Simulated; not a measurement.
Program: an electronic-structure code.

input.yaml

```yaml
crystal:
  lattice:
    - [-4.1834, -4.1834, 0.0]
    - [4.1834, -4.1834, 0.0]
    - [0.0, 0.0, 5.3346]
  atoms:
    - { symbol: Si, position: [0.51394977, 0.50009458, 0.0020507] }
    - { symbol: Si, position: [0.002994, 0.55649193, 0.25074961] }
    - { symbol: O, position: [0.21574178, 0.53981083, -0.01071902] }
    - { symbol: O, position: [-0.12465521, 0.1878887, 0.17559969], spin: -0.1 }
    - { symbol: O, position: [0.81952984, 0.52885143, 0.00077587] }
    - { symbol: O, position: [0.00644473, 0.82750856, 0.26029317] }
    - { symbol: Si, position: [0.51724357, 0.49531595, 0.51366085] }
    - { symbol: Si, position: [0.01725247, 0.50376649, 0.75729106] }
    - { symbol: O, position: [0.22099484, 0.53319435, 0.53347423] }
    - { symbol: O, position: [0.01147811, 0.19945194, 0.76589362] }
    - { symbol: O, position: [0.82151688, 0.5042995, 0.50694997] }
    - { symbol: O, position: [0.00121139, 0.8085422, 0.75246119] }
    - { symbol: Si, position: [-0.02009111, -0.00752944, -0.00819355] }
    - { symbol: Si, position: [0.51212127, -0.02079789, 0.25624888] }
    - { symbol: O, position: [0.68386998, -0.04594864, -0.00765569] }
    - { symbol: O, position: [0.51776801, 0.68220512, 0.26045479] }
    - { symbol: O, position: [0.30859585, -0.01886171, 0.00410479], spin: -0.08 }
    - { symbol: O, position: [0.50161829, 0.29908541, 0.25863129] }
    - { symbol: Si, position: [0.00613344, 0.00203432, 0.52430618] }
    - { symbol: Si, position: [0.50492643, -0.01735426, 0.75509357] }
    - { symbol: O, position: [0.70554438, -0.00334417, 0.5096739] }
    - { symbol: O, position: [0.52783118, 0.68353431, 0.7522075] }
    - { symbol: O, position: [0.32695635, -0.03391453, 0.51471686] }
    - { symbol: O, position: [0.51461318, 0.29520028, 0.76197502] }
    - { symbol: P, position: [0.12599346, 0.24661563, 0.28411652], spin: -0.13 }
magnetization:
  spin_polarized: true
basis:
  ecutwfc: 420.0
kpoints:
  mp_grid: { grid: [2, 2, 3] }
hamiltonian:
  xc: pbe
  dispersion: d3bj
  pseudopotentials: { kind: paw, paw: { folder: soft_1 } }
scf:
  occupations: { method: gaussian, width: 0.05 }
  lower_state_search: "off"
neb:
  images: 5
  f_tol: 0.03
  initial_path: idpp
  max_iterations: 23
  optimiser: fire
  spring: 10.0
  final_atoms:
    - { symbol: Si, position: [0.5237961, 0.47313996, 0.00461501] }
    - { symbol: Si, position: [-0.01699518, 0.52923308, 0.2639938] }
    - { symbol: O, position: [0.15235416, 0.53902158, 0.00459938] }
    - { symbol: O, position: [-0.05522971, 0.22026322, 0.28147823] }
    - { symbol: O, position: [0.79671813, 0.52559166, 0.00461637] }
    - { symbol: O, position: [0.01273931, 0.83151671, 0.25427099] }
    - { symbol: Si, position: [0.50033927, 0.47945952, 0.50462303] }
    - { symbol: Si, position: [-0.01700787, 0.52918406, 0.74524237] }
    - { symbol: O, position: [0.18861203, 0.49820779, 0.50461364] }
    - { symbol: O, position: [-0.05523458, 0.22026857, 0.7277381] }
    - { symbol: O, position: [0.79939617, 0.54842577, 0.50461808] }
    - { symbol: O, position: [0.01275165, 0.83150666, 0.75493982] }
    - { symbol: Si, position: [-0.02458908, 0.02626143, 0.00456346] }
    - { symbol: Si, position: [0.51618647, -0.02982578, 0.26399572] }
    - { symbol: O, position: [0.70248484, -0.02622119, 0.00461557] }
    - { symbol: O, position: [0.48643725, 0.66786394, 0.25428188] }
    - { symbol: O, position: [0.34684576, -0.03952022, 0.00465548] }
    - { symbol: O, position: [0.55445486, 0.2791083, 0.28148687] }
    - { symbol: Si, position: [-0.00117654, 0.019921, 0.50460908] }
    - { symbol: Si, position: [0.51615137, -0.02984963, 0.74527478] }
    - { symbol: O, position: [0.69977323, -0.04907286, 0.50463787] }
    - { symbol: O, position: [0.48644467, 0.66787837, 0.75496679] }
    - { symbol: O, position: [0.31056168, 0.00114456, 0.50462962] }
    - { symbol: O, position: [0.5543615, 0.27912434, 0.7277946] }
    - { symbol: P, position: [0.24961467, 0.24971755, 0.00477683] }
  order_check: false
```

Command:

```bash
$ dft run input.yaml --threads 2 --pin off --max-ram 5120MiB --backend cpu --events-out ev --progress --plain --runs-dir out
```

Task: What happens?

Result: The run ended unconverged.

```
[...]
Error: did not converge after 100 iterations: dr2 = 2.41e-4 (threshold 1.00e-7), under the density mixer `msr1`, which `scf.mixing.algorithm: auto` chose by the deck's other keys (type `scf.mixing.algorithm: msr1` to keep it); raise `scf.max_iter`, which need not help a stalled SCF, or adjust the mixing (`scf.mixing`) or, under a smearing, its width (`scf.occupations.width`, in either direction: another width is another result); at 8 of the mixer's solves, the last at iteration 100, it left a …
```

Run times: 3 timed runs behind this (inputs of 25 atoms; 1 unconverged or failed) lasted 5 to 9.8 min of wall time each, on 2 threads of Arm Neoverse N1. The hosts were shared, so the times are rough. The program was a development build.
